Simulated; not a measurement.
# LuBr3: a trial structure relaxed

Where does this trial cell of LuBr3 go when cell and atoms are let free?

Computed with an electronic-structure code (DFT PBE, scalar-relativistic, plane waves, PAW, unless a step's input says otherwise).

### 1 The structure to begin with

Symmetry: P4/mmm, No. 123, tetragonal system. The conventional cell has a = 3.929 Å, b = 3.929 Å, c = 10.260 Å, α = 90.00°, β = 90.00°, γ = 90.00°. Around Lu (site symmetry 4/mmm) lie 8 Br at 3.68 Å and 4 Lu at 3.93 Å. Around Br (site symmetry 4mm) lie 4 Lu at 3.68 Å. Br (site symmetry 4/mmm) has 12 Br at 3.89 to 3.93 Å in its first shell of neighbours.

Coordinates:

```
Lu Br
1.0
     3.92879    0.00000    0.00000
     0.00000    3.92879    0.00000
     0.00000    0.00000   10.26008
Lu Br
1 3
Direct
  0.00000 0.00000 0.00000
  0.50000 0.50000 0.76545
  0.00000 0.00000 0.50000
  0.50000 0.50000 0.23455
```

A structure generator made this guess: species swapped into a database cell of Dy3Mg (P4/mmm, No. 123), with Br on the Dy sites and Lu on the Mg sites. Lengths come from tabulated atomic sizes and are only a guess.

### 2 Probe: one point on a coarse mesh

Contents of input.yaml:

```yaml
crystal:
  lattice:
    - [3.92878885, 0.0, 0.0]
    - [0.0, 3.92878885, 0.0]
    - [0.0, 0.0, 10.26007754]
  atoms:
    - { symbol: Lu, position: [0.0, 0.0, 0.0] }
    - { symbol: Br, position: [0.5, 0.5, 0.76545179] }
    - { symbol: Br, position: [0.0, 0.0, 0.5] }
    - { symbol: Br, position: [0.5, 0.5, 0.23454821] }
basis:
  ecutwfc: 420
kpoints:
  mp_grid: { grid: [4, 4, 2] }
hamiltonian:
  xc: pbe
scf:
  occupations: { method: gaussian, width: 0.1 }
  lower_state_search: "off"
output:
  forces: true
  stress: true
  eigenvalues: true
```

Launch:

```console
dft run input.yaml --threads 1 --pin off --max-ram 2560MiB --backend cpu --events-out ev --progress --plain --runs-dir out
```

Standard output, cut to the lines that bear on the results:

```text
Warning: RAYON_NUM_THREADS=1 ignored (pool sized by the plan → 1); use --threads N
[...]
Pseudopotentials: kind: paw
Pseudopotential: Lu, paw, valence charge 25, recommended cutoff 420 eV (normal), Lu.paw
Pseudopotential: Br, paw, valence charge 7, recommended cutoff 420 eV (normal), Br.paw
Functional definition: PBE
[...]
Crystal: 4 atoms, lattice volume = 158.368 Å³
Basis set: ecut = 420 eV, 3123 PW (Γ), exchange–correlation on 54×54×144 points (8 copies of the dense FFT grid, shifted against one another)
Bands: 28, of which v1, the nominal top of the filled ones, is band 23 counted from 1 (22 counted from 0)
Symmetry: 16 space group operations
Space group: P4/mmm (ITA 123), of the structure as read, at distance tolerance 5.4e-5 Å
[...]
SCF converged after 11 iterations
Free energy (F): -23082.713411 eV
[...]
E sigma→0 (E₀):  -23082.693916 eV
Entropy (-TS):   -0.038991 eV (-9.748 meV/atom)
Fermi energy:    3.068933 eV
[...]
--- Forces (eV/Å), atoms counted from 1 ---
  atom   1  Lu     0.00000000     0.00000000     0.00000000
  atom   2  Br     0.00000000     0.00000000     2.06626664
  atom   3  Br     0.00000000    -0.00000000     0.00000000
  atom   4  Br     0.00000000     0.00000000    -2.06626664
[...]
--- Stress (GPa, compression-positive) ---
       -5.894508       0.000000       0.000000
        0.000000      -5.894508       0.000000
        0.000000       0.000000     -10.286230
  P = ⅓ Tr σ = -7.3584 GPa (-73.584 kbar)
--- Band table (eV; the first three rows and the last of 12) ---
[... band rows left out ...]
[...]
```

Wall time 7.8 s (1 thread of Intel Xeon at 2.50GHz (Skylake/Cascade Lake), shared host); peak memory 0.41 GiB.

The probe gives pressure -7.4 GPa, largest force 2.07 eV/Å, gap on this mesh none (metal). A guess like this is first relaxed loosely on the coarse mesh.

### 3 A loose first relaxation

input.yaml: that of step 2 with these lines changed.

```diff
@@ -23 +23,6 @@
   eigenvalues: true
+relax:
+  adjacent_minimum: "off"
+  f_tol: 0.04
+  max_steps: 70
+  cell: { stress_tol: 0.4 }
```

Launch:

```console
dft run input.yaml --threads 1 --pin off --max-ram 2560MiB --backend cpu --events-out ev --progress --plain --runs-dir out
```

Standard output:

```text
Warning: RAYON_NUM_THREADS=1 ignored (pool sized by the plan → 1); use --threads N
Engine: dft, x86_64-unknown-linux-gnu
Pseudopotentials: kind: paw
Pseudopotential: Lu, paw, valence charge 25, recommended cutoff 420 eV (normal), Lu.paw
Pseudopotential: Br, paw, valence charge 7, recommended cutoff 420 eV (normal), Br.paw
Functional definition: PBE
  parameter kappa = 0.804
  parameter beta = 0.06672455060314922
  exchange = pbe_x(kappa = kappa, mu = beta*pi^2/3)
  correlation = pbe_c(beta = beta)
Crystal: 4 atoms, lattice volume = 158.368 Å³
Basis set: ecut = 420 eV, 3123 PW (Γ), exchange–correlation on 54×54×144 points (8 copies of the dense FFT grid, shifted against one another)
Bands: 28, of which v1, the nominal top of the filled ones, is band 23 counted from 1 (22 counted from 0)
Symmetry: 16 space group operations
Space group: P4/mmm (ITA 123), of the structure as read, at distance tolerance 5.4e-5 Å
k-points: 12 of 32
Non-local potential: Lu, projectors of the file, l = 0: 3, l = 1: 2, l = 2: 2, l = 3: 3
Non-local potential: Br, projectors of the file, l = 0: 2, l = 1: 2, l = 2: 2
PAW form: soft (Blöchl's): semilocal exchange-correlation on the pseudo side does not see the compensation charge
PAW one-centre angular grid: Lu, 590 points (default); XC on 64 Gauss nodes
PAW one-centre angular grid: Br, 110 points (default); XC on 64 Gauss nodes
Initial density: superposition of atomic densities (neutral atoms: chi_scale 0, normalization atom), corrected by the library's trained network
Initial wavefunctions: pseudopotential atomic-orbital guess
Functional: x = pbe(κ = 0.804, μ = 0.2195149727645171), c = pbe(β = 0.06672455060314922)
SCF iter   1: F=—  HF=-23082.762640 eV  |F-HF|=—  |Δ(HF+E_count)|=         —  Δρ=9.32e-3  dr2=1.07e0  ethr=1.77e-3  ⟨swp⟩=7.7  Hψ=1574  notcnv=0
preconditioner: auto → LDOS  [insulator: Δε(μ)=0.114 eV  Ē_g=7.209 eV  σ=0.100 eV  W_gap=0.57  n_scr=26 (ndim 8)  ℏωp=18.2 eV  f_vac=0.027  D(μ)=3.43/eV (n_scr^D=18)  ε∞_Penn≈7.4  β→1.0]
SCF iter   2: F=—  HF=-23082.789491 eV  |F-HF|=—  |Δ(HF+E_count)|=   2.69e-2  Δρ=1.13e-2  dr2=1.84e0  ethr=1.77e-3  ⟨swp⟩=2.5  Hψ=594  notcnv=0  defer=2
SCF iter   3: F=—  HF=-23082.723731 eV  |F-HF|=—  |Δ(HF+E_count)|=   6.58e-2  Δρ=4.06e-3  dr2=2.53e-1  ethr=1.77e-3  ⟨swp⟩=1.4  Hψ=373  notcnv=0  defer=2
SCF iter   4: F=—  HF=-23082.715120 eV  |F-HF|=—  |Δ(HF+E_count)|=   8.61e-3  Δρ=1.67e-3  dr2=2.33e-2  ethr=5.50e-4  ⟨swp⟩=1.4  Hψ=470  notcnv=0  defer=1
SCF iter   5: F=—  HF=-23082.713616 eV  |F-HF|=—  |Δ(HF+E_count)|=   1.50e-3  Δρ=8.11e-4  dr2=6.50e-3  ethr=5.06e-5  ⟨swp⟩=2.2  Hψ=471  notcnv=0  defer=1
SCF iter   6: F=—  HF=-23082.713466 eV  |F-HF|=—  |Δ(HF+E_count)|=   1.50e-4  Δρ=3.18e-4  dr2=9.33e-4  ethr=1.41e-5  ⟨swp⟩=1.0  Hψ=330  notcnv=0  defer=1
SCF iter   7: F=—  HF=-23082.713435 eV  |F-HF|=—  |Δ(HF+E_count)|=   3.09e-5  Δρ=1.16e-4  dr2=1.27e-4  ethr=2.03e-6  ⟨swp⟩=1.2  Hψ=346  notcnv=0  defer=1
SCF iter   8: F=—  HF=-23082.713436 eV  |F-HF|=—  |Δ(HF+E_count)|=   8.45e-7  Δρ=3.66e-5  dr2=7.30e-6  ethr=2.77e-7  ⟨swp⟩=2.2  Hψ=556  notcnv=0  defer=1
SCF iter   9: F=—  HF=-23082.713413 eV  |F-HF|=—  |Δ(HF+E_count)|=   2.36e-5  Δρ=4.16e-5  dr2=6.65e-6  ethr=1.59e-8  ⟨swp⟩=2.0  Hψ=572  notcnv=0  defer=1
SCF iter  10: F=—  HF=-23082.713412 eV  |F-HF|=—  |Δ(HF+E_count)|=   1.21e-6  Δρ=8.34e-6  dr2=4.56e-7  ethr=1.44e-8  ⟨swp⟩=2.7  Hψ=552  notcnv=0  defer=1
SCF iter  11: F=-23082.713411 eV  HF=-23082.713411 eV  |F-HF|=2.93e-8  |Δ(HF+E_count)|=   7.16e-8  Δρ=4.26e-6  dr2=3.00e-8  ethr=2.17e-10  ⟨swp⟩=9.5  Hψ=1963  notcnv=0
SCF 1 converged in 11 iterations: F = -23082.713411 eV  dr2 = 3.00e-8
relax step   1: F+E_penalty+E_count = -23082.71341146 eV  Δ(F+E_penalty+E_count) = +0.000e0 eV  max|allowed force component| = 2.066e0 eV/Å  Δτ_max = 0.0000 Å  P = -7.358 GPa  Ω = 158.368 Å³  (11 SCF iters, dr2 threshold 1.00e-7 eV, accepted)
Crystal: 4 atoms, lattice volume = 148.113 Å³
Basis set: ecut = 420 eV, 2929 PW (Γ), exchange–correlation on 54×54×144 points (8 copies of the dense FFT grid, shifted against one another)
Initial density: handed on by an earlier stage of this run
Initial wavefunctions: those handed on with the density
iter 1 solved again at ethr=2.09e-3 eV; its pass at ethr=3.10e-3 eV (dr2=9.63e-1 eV) is discarded
SCF iter   1: F=—  HF=-23084.135908 eV  |F-HF|=—  |Δ(HF+E_count)|=         —  Δρ=1.32e-2  dr2=9.64e-1  ethr=2.09e-3  ⟨swp⟩=1.0  Hψ=2057  notcnv=0
preconditioner: auto → LDOS  [metal: Δε(μ)=0.062 eV  Ē_g=7.609 eV  σ=0.100 eV  W_gap=0.33  n_scr=26 (ndim 8)  ℏωp=18.8 eV  f_vac=0.032  D(μ)=5.29/eV (n_scr^D=48)  β→1.0]
SCF iter   2: F=—  HF=-23084.034691 eV  |F-HF|=—  |Δ(HF+E_count)|=   1.01e-1  Δρ=6.93e-3  dr2=1.40e-1  ethr=2.09e-3  ⟨swp⟩=3.7  Hψ=555  notcnv=0
SCF iter   3: F=—  HF=-23084.023327 eV  |F-HF|=—  |Δ(HF+E_count)|=   1.14e-2  Δρ=2.85e-3  dr2=2.31e-2  ethr=3.03e-4  ⟨swp⟩=2.8  Hψ=770  notcnv=0  defer=6
SCF iter   4: F=—  HF=-23084.008282 eV  |F-HF|=—  |Δ(HF+E_count)|=   1.50e-2  Δρ=1.17e-3  dr2=2.15e-3  ethr=5.02e-5  ⟨swp⟩=3.2  Hψ=635  notcnv=0  defer=6
SCF iter   5: F=—  HF=-23084.008284 eV  |F-HF|=—  |Δ(HF+E_count)|=   2.34e-6  Δρ=7.62e-4  dr2=5.05e-3  ethr=4.67e-6  ⟨swp⟩=2.2  Hψ=662  notcnv=0  defer=4
SCF iter   6: F=—  HF=-23084.008287 eV  |F-HF|=—  |Δ(HF+E_count)|=   2.75e-6  Δρ=5.01e-4  dr2=1.93e-3  ethr=4.67e-6  ⟨swp⟩=1.0  Hψ=330  notcnv=0  defer=4
SCF iter   7: F=—  HF=-23084.008195 eV  |F-HF|=—  |Δ(HF+E_count)|=   9.20e-5  Δρ=1.53e-4  dr2=2.13e-4  ethr=4.19e-6  ⟨swp⟩=1.7  Hψ=442  notcnv=0  defer=4
SCF iter   8: F=—  HF=-23084.008210 eV  |F-HF|=—  |Δ(HF+E_count)|=   1.49e-5  Δρ=3.16e-5  dr2=5.33e-6  ethr=4.62e-7  ⟨swp⟩=1.5  Hψ=397  notcnv=0  defer=4
SCF iter   9: F=-23084.008210 eV  HF=-23084.008210 eV  |F-HF|=5.52e-8  |Δ(HF+E_count)|=   1.77e-7  Δρ=1.04e-5  dr2=2.31e-7  ethr=8.70e-10  ⟨swp⟩=9.2  Hψ=2391  notcnv=0
SCF 2 converged in 9 iterations: F = -23084.008210 eV  dr2 = 2.31e-7
relax step   2: F+E_penalty+E_count = -23084.00820985 eV  Δ(F+E_penalty+E_count) = -1.295e0 eV  max|allowed force component| = 1.906e0 eV/Å  Δτ_max = 0.1952 Å  P = -7.607 GPa  Ω = 148.113 Å³  energy of the carried Pulay correction = +9.510e-4 eV  (9 SCF iters, dr2 threshold 4.00e-7 eV, accepted)
Crystal: 4 atoms, lattice volume = 135.734 Å³
Basis set: ecut = 420 eV, 2665 PW (Γ), exchange–correlation on 54×54×144 points (8 copies of the dense FFT grid, shifted against one another)
iter 1 solved again at ethr=2.98e-3 eV; its pass at ethr=3.10e-3 eV (dr2=1.37e0 eV) is discarded
SCF iter   1: F=—  HF=-23085.346014 eV  |F-HF|=—  |Δ(HF+E_count)|=         —  Δρ=1.39e-2  dr2=1.38e0  ethr=2.98e-3  ⟨swp⟩=1.0  Hψ=2081  notcnv=0
preconditioner: auto → LDOS  [metal: Δε(μ)=0.028 eV  Ē_g=8.057 eV  σ=0.100 eV  W_gap=0.16  n_scr=26 (ndim 8)  ℏωp=19.6 eV  f_vac=0.033  D(μ)=4.85/eV (n_scr^D=38)  β→1.0]
SCF iter   2: F=—  HF=-23085.242745 eV  |F-HF|=—  |Δ(HF+E_count)|=   1.03e-1  Δρ=8.43e-3  dr2=5.14e-1  ethr=2.98e-3  ⟨swp⟩=2.8  Hψ=477  notcnv=0
SCF iter   3: F=—  HF=-23085.232300 eV  |F-HF|=—  |Δ(HF+E_count)|=   1.04e-2  Δρ=3.72e-3  dr2=6.97e-2  ethr=1.12e-3  ⟨swp⟩=2.5  Hψ=684  notcnv=0  defer=6
SCF iter   4: F=—  HF=-23085.216434 eV  |F-HF|=—  |Δ(HF+E_count)|=   1.59e-2  Δρ=1.42e-3  dr2=7.65e-3  ethr=1.52e-4  ⟨swp⟩=2.0  Hψ=418  notcnv=0  defer=6
SCF iter   5: F=—  HF=-23085.216604 eV  |F-HF|=—  |Δ(HF+E_count)|=   1.70e-4  Δρ=8.95e-4  dr2=4.69e-3  ethr=1.66e-5  ⟨swp⟩=1.8  Hψ=569  notcnv=0  defer=6
SCF iter   6: F=—  HF=-23085.216772 eV  |F-HF|=—  |Δ(HF+E_count)|=   1.68e-4  Δρ=4.42e-4  dr2=1.14e-3  ethr=1.02e-5  ⟨swp⟩=1.0  Hψ=330  notcnv=0  defer=6
SCF iter   7: F=—  HF=-23085.216669 eV  |F-HF|=—  |Δ(HF+E_count)|=   1.03e-4  Δρ=5.00e-5  dr2=4.72e-6  ethr=2.48e-6  ⟨swp⟩=2.0  Hψ=415  notcnv=0  defer=6
SCF iter   8: F=—  HF=-23085.216681 eV  |F-HF|=—  |Δ(HF+E_count)|=   1.12e-5  Δρ=2.10e-5  dr2=6.21e-7  ethr=1.03e-8  ⟨swp⟩=2.7  Hψ=668  notcnv=0  defer=6
SCF iter   9: F=-23085.216681 eV  HF=-23085.216681 eV  |F-HF|=2.85e-8  |Δ(HF+E_count)|=   8.33e-9  Δρ=5.83e-6  dr2=7.95e-8  ethr=8.70e-10  ⟨swp⟩=10.0  Hψ=1860  notcnv=0
the search or the solves at the SCF's close seem to have found levels that the self-consistency loop had missed (the run counts 2). By its estimate they hold under 1e-12 electrons; where the run keeps them, the occupations were computed again with them
SCF 3 converged in 9 iterations: F = -23085.216681 eV  dr2 = 7.95e-8
relax step   3: F+E_penalty+E_count = -23085.21668053 eV  Δ(F+E_penalty+E_count) = -1.208e0 eV  max|allowed force component| = 1.343e0 eV/Å  Δτ_max = 0.1974 Å  P = -6.822 GPa  Ω = 135.734 Å³  energy of the carried Pulay correction = +2.188e-3 eV  (9 SCF iters, dr2 threshold 4.00e-7 eV, accepted)
[... 16 lines left out ...]
relax step   4: F+E_penalty+E_count = -23086.00747613 eV  Δ(F+E_penalty+E_count) = -7.908e-1 eV  max|allowed force component| = 1.250e-1 eV/Å  Δτ_max = 0.1949 Å  P = -2.749 GPa  Ω = 119.402 Å³  energy of the carried Pulay correction = +3.989e-3 eV  (11 SCF iters, dr2 threshold 4.00e-7 eV, accepted)
[... 18 lines left out ...]
relax step   5: F+E_penalty+E_count = -23086.11303407 eV  Δ(F+E_penalty+E_count) = -1.056e-1 eV  max|allowed force component| = 3.062e-1 eV/Å  Δτ_max = 0.0099 Å  P = +0.989 GPa  Ω = 108.557 Å³  energy of the carried Pulay correction = +5.306e-3 eV  (13 SCF iters, dr2 threshold 4.00e-7 eV, accepted)
[... 12 lines left out ...]
relax step   6: F+E_penalty+E_count = -23086.12429123 eV  Δ(F+E_penalty+E_count) = -1.126e-2 eV  max|allowed force component| = 5.854e-2 eV/Å  Δτ_max = 0.0375 Å  P = -0.262 GPa  Ω = 110.109 Å³  energy of the carried Pulay correction = +5.111e-3 eV  (7 SCF iters, dr2 threshold 4.00e-7 eV, accepted)
[... 10 lines left out ...]
relax step   7: F+E_penalty+E_count = -23086.12541900 eV  Δ(F+E_penalty+E_count) = -1.128e-3 eV  max|allowed force component| = 1.298e-5 eV/Å  Δτ_max = 0.0013 Å  P = -0.039 GPa  Ω = 109.566 Å³  energy of the carried Pulay correction = +5.179e-3 eV  (6 SCF iters, dr2 threshold 4.00e-7 eV, accepted)
Basis set: ecut = 420 eV, 2131 PW (Γ), exchange–correlation on 48×48×128 points (8 copies of the dense FFT grid, shifted against one another)
Initial wavefunctions: pseudopotential atomic-orbital guess (no wavefunctions were taken with the density)
iter 1 solved again at ethr=1.67e-7 eV; its pass at ethr=3.10e-3 eV (dr2=7.68e-5 eV) is discarded
SCF iter   1: F=—  HF=-23086.122200 eV  |F-HF|=—  |Δ(HF+E_count)|=         —  Δρ=1.55e-4  dr2=3.85e-6  ethr=1.67e-7  ⟨swp⟩=4.8  Hψ=3053  notcnv=0
preconditioner: auto → LDOS  [metal: Δε(μ)=0.030 eV  Ē_g=8.953 eV  σ=0.100 eV  W_gap=0.17  n_scr=26 (ndim 8)  ℏωp=21.9 eV  f_vac=0.014  D(μ)=5.81/eV (n_scr^D=56)  β→1.0]
SCF iter   2: F=—  HF=-23086.122181 eV  |F-HF|=—  |Δ(HF+E_count)|=   1.92e-5  Δρ=6.42e-5  dr2=3.55e-6  ethr=8.36e-9  ⟨swp⟩=3.0  Hψ=722  notcnv=0
SCF iter   3: F=—  HF=-23086.122176 eV  |F-HF|=—  |Δ(HF+E_count)|=   4.20e-6  Δρ=5.37e-5  dr2=5.92e-6  ethr=7.71e-9  ⟨swp⟩=3.0  Hψ=678  notcnv=0
SCF iter   4: F=—  HF=-23086.122175 eV  |F-HF|=—  |Δ(HF+E_count)|=   1.68e-6  Δρ=2.23e-5  dr2=1.01e-6  ethr=7.71e-9  ⟨swp⟩=2.3  Hψ=567  notcnv=0
SCF iter   5: F=—  HF=-23086.122174 eV  |F-HF|=—  |Δ(HF+E_count)|=   3.18e-7  Δρ=4.45e-6  dr2=4.82e-8  ethr=2.19e-9  ⟨swp⟩=2.1  Hψ=543  notcnv=0
SCF iter   6: F=—  HF=-23086.122174 eV  |F-HF|=—  |Δ(HF+E_count)|=   2.62e-9  Δρ=1.47e-6  dr2=4.05e-9  ethr=1.05e-10  ⟨swp⟩=2.0  Hψ=566  notcnv=0
SCF iter   7: F=-23086.122174 eV  HF=-23086.122174 eV  |F-HF|=4.00e-10  |Δ(HF+E_count)|=   1.23e-9  Δρ=8.78e-7  dr2=6.79e-10  ethr=5.57e-12  ⟨swp⟩=6.8  Hψ=1769  notcnv=0
SCF 8 converged in 7 iterations: F = -23086.122174 eV  dr2 = 6.79e-10
relax step   8: F+E_penalty+E_count = -23086.12217430 eV  Δ(F+E_penalty+E_count) = +3.245e-3 eV  max|allowed force component| = 1.358e-4 eV/Å  Δτ_max = 0.0000 Å  P = -0.054 GPa  Ω = 109.566 Å³  stress off target by 2.23e-1 GPa  SCF on the basis re-selected at this cell (its energy is not comparable with the rows above)  (7 SCF iters)
basis re-selected at this cell: Δ(F+E_penalty+E_count) = +3.245e-3 eV, ΔP = -0.015 GPa vs the last step (what re-selecting the basis moved, of the pressure what is left beyond the Pulay correction that the steps carried, after the strain that the cell walked since its last selection, with what the two solves' SCF thresholds leave and, on support functions, any second-order correction that the steps lacked; it is no measure of the basis error at this ecutwfc). The dense FFT grid was sized anew with the basis: this SCF ran on 24×24×64 points, the steps before it on 27×27×72, so part of this shift can come from that change (see relax.cell in the input reference). This SCF's stress stands 2.23e-1 GPa from its target on what of the cell is left free (relax.cell.stress_tol is 4.00e-1 GPa) and its largest allowed force component is 1.36e-4 eV/Å (relax.f_tol is 4.00e-2 eV/Å): within both
SCF converged after 7 iterations
Free energy (F): -23086.122174 eV
Harris-Foulkes:  -23086.122174 eV  (|F-HF|=4.00e-10)
Internal energy: -23086.093098 eV  (E = F + TS)
E sigma→0 (E₀):  -23086.107636 eV
Entropy (-TS):   -0.029076 eV (-7.269 meV/atom)
Fermi energy:    7.523124 eV
--- Per-component energies (eV) ---
  E_band       = -180.415281
  E_kinetic    = 817.078375
  E_local      = -11221.958152  (includes V_loc(G=0)·N_el)
  E_nonlocal   = 787.060088
  E_hartree    = 4842.930920
  E_xc         = -1010.406474
  E_vxc        = -567.607340  (∫ρ·V_xc dr)
  E_paw        = -14113.851917  (= ΣΔE_a)
  E_vpaw       = 319.152726  (= ΣTr[D̂ρ^β])
  E_aug_tail   = 0.000018  (compensation charges beyond the density's cutoff)
  E_ewald      = -3186.945957
  E_smearing   = -0.029076  (= −TS)
  E_closure    = -0.000000  (closes the sum)
  Σ components = -23086.122174   (vs F -23086.122174, Δ=0.00e0)
--- Forces (eV/Å), atoms counted from 1 ---
  atom   1  Lu     0.00000000    -0.00000000     0.00000000
  atom   2  Br     0.00000000     0.00000000    -0.00013583
  atom   3  Br    -0.00000000     0.00000000     0.00000000
  atom   4  Br     0.00000000     0.00000000     0.00013583
  max |Σ_I F_I| component: 1.58e-30 eV/Å
--- Stress (GPa, compression-positive) ---
        0.030458       0.000000       0.000000
        0.000000       0.030458       0.000000
        0.000000       0.000000      -0.223053
  P = ⅓ Tr σ = -0.0540 GPa (-0.540 kbar)
--- Band table (eV; the first three rows and the last of 12) ---
  k-point 0: bands = ["-49.8652", "-20.6839", "-20.3921", "-20.3921", "-9.5444", "-8.9225", "-6.4118", "1.0129", "1.3419", "1.3906", "1.3958", "1.3958", "1.4150", "1.4236", "1.4236", "3.5343", "4.0445", "4.0445", "4.2883", "4.2883", "6.1763", "6.4029", "7.4010", "7.4010", "8.6017", "9.5027", "11.2892", "11.9136"]
  k-point 1: bands = ["-49.8652", "-20.6839", "-20.3921", "-20.3921", "-9.5372", "-8.9345", "-6.4017", "0.8928", "1.3463", "1.3906", "1.3959", "1.3959", "1.4150", "1.4236", "1.4236", "4.0296", "4.0364", "4.0364", "4.2979", "4.2979", "5.5389", "6.4030", "7.3975", "7.3975", "8.6807", "9.9718", "11.2892", "11.8011"]
  k-point 2: bands = ["-49.8604", "-20.6612", "-20.5403", "-20.3785", "-9.2150", "-8.7983", "-6.2248", "1.1866", "1.3485", "1.3729", "1.3867", "1.3930", "1.4007", "1.4525", "1.5224", "2.2726", "2.6552", "3.8628", "4.1204", "4.4391", "5.8111", "6.1043", "7.4742", "7.5480", "9.6639", "10.4633", "10.6883", "10.9735"]
  k-point 11: bands = ["-49.8460", "-20.6270", "-20.6270", "-20.6058", "-8.6445", "-8.1996", "-5.6497", "1.3210", "1.3210", "1.3919", "1.3996", "1.4452", "1.4458", "1.4458", "1.4963", "1.4963", "1.9368", "1.9368", "2.1248", "4.7648", "5.2083", "5.2083", "6.2291", "8.3727", "11.2265", "11.2265", "11.3965", "11.5184"]
--- Relaxed structure (7 steps of the walk, 7 accepted, 1 SCFs on fresh bases) ---
  F+E_penalty+E_count = -23086.12217430 eV   max|allowed force component| = 1.358e-4 eV/Å   (the final SCF, on the basis selected at the relaxed cell)
  cell:  # Å, volume = 109.5659 Å³
    - [3.46283409573586, 1.398545180099558e-33, 0.0]
    - [1.398545180099558e-33, 3.46283409573586, 0.0]
    - [0.0, 0.0, 9.137179224878915]
  atoms:
    - { symbol: Lu, position: [2.9201938057896715e-35, -5.888259641182452e-36, 0.0] }
    - { symbol: Br, position: [0.5, 0.5, 0.8182253563644012] }
    - { symbol: Br, position: [8.521221269353468e-36, 7.898884884513046e-36, 0.49999999999999994] }
    - { symbol: Br, position: [0.5, 0.5, 0.18177464363559873] }
```

Wall time 68 s (1 thread of Intel Xeon at 2.50GHz (Skylake/Cascade Lake), shared host); peak memory 0.43 GiB.

Step by step:

```
step  E - E(step 1) (eV/cell)  largest force component (eV/Å)  pressure (GPa)  volume (Å³)
   1                   0.0000                          2.0663           -7.36       158.37
   2                  -1.2948                          1.9057           -7.61       148.11
   3                  -2.5033                          1.3426           -6.82       135.73
   4                  -3.2941                          0.1250           -2.75       119.40
   5                  -3.3996                          0.3062            0.99       108.56
   6                  -3.4109                          0.0585           -0.26       110.11
   7                  -3.4120                          0.0000           -0.04       109.57
   8                  -3.4088                          0.0001           -0.05       109.57
```

Step 1 is the start. Step 8 repeats the geometry before it on a plane-wave basis chosen anew for that cell, so its energy need not be comparable with the rows above.

|  | before | after | change |
| --- | --- | --- | --- |
| a (Å) | 3.929 | 3.463 | -11.9 % |
| b (Å) | 3.929 | 3.463 | -11.9 % |
| c (Å) | 10.260 | 9.137 | -10.9 % |
| volume (Å³/atom) | 39.59 | 27.39 | -30.8 % |
| shortest distance (Å) | 3.675 | 2.959 | -19.5 % |
| space group (0.01 Å) | P4/mmm | P4/mmm | same |

The run keeps the 16 symmetry operations of the start, so it could not have lowered the symmetry.

(Continued in part 2 of 3.)
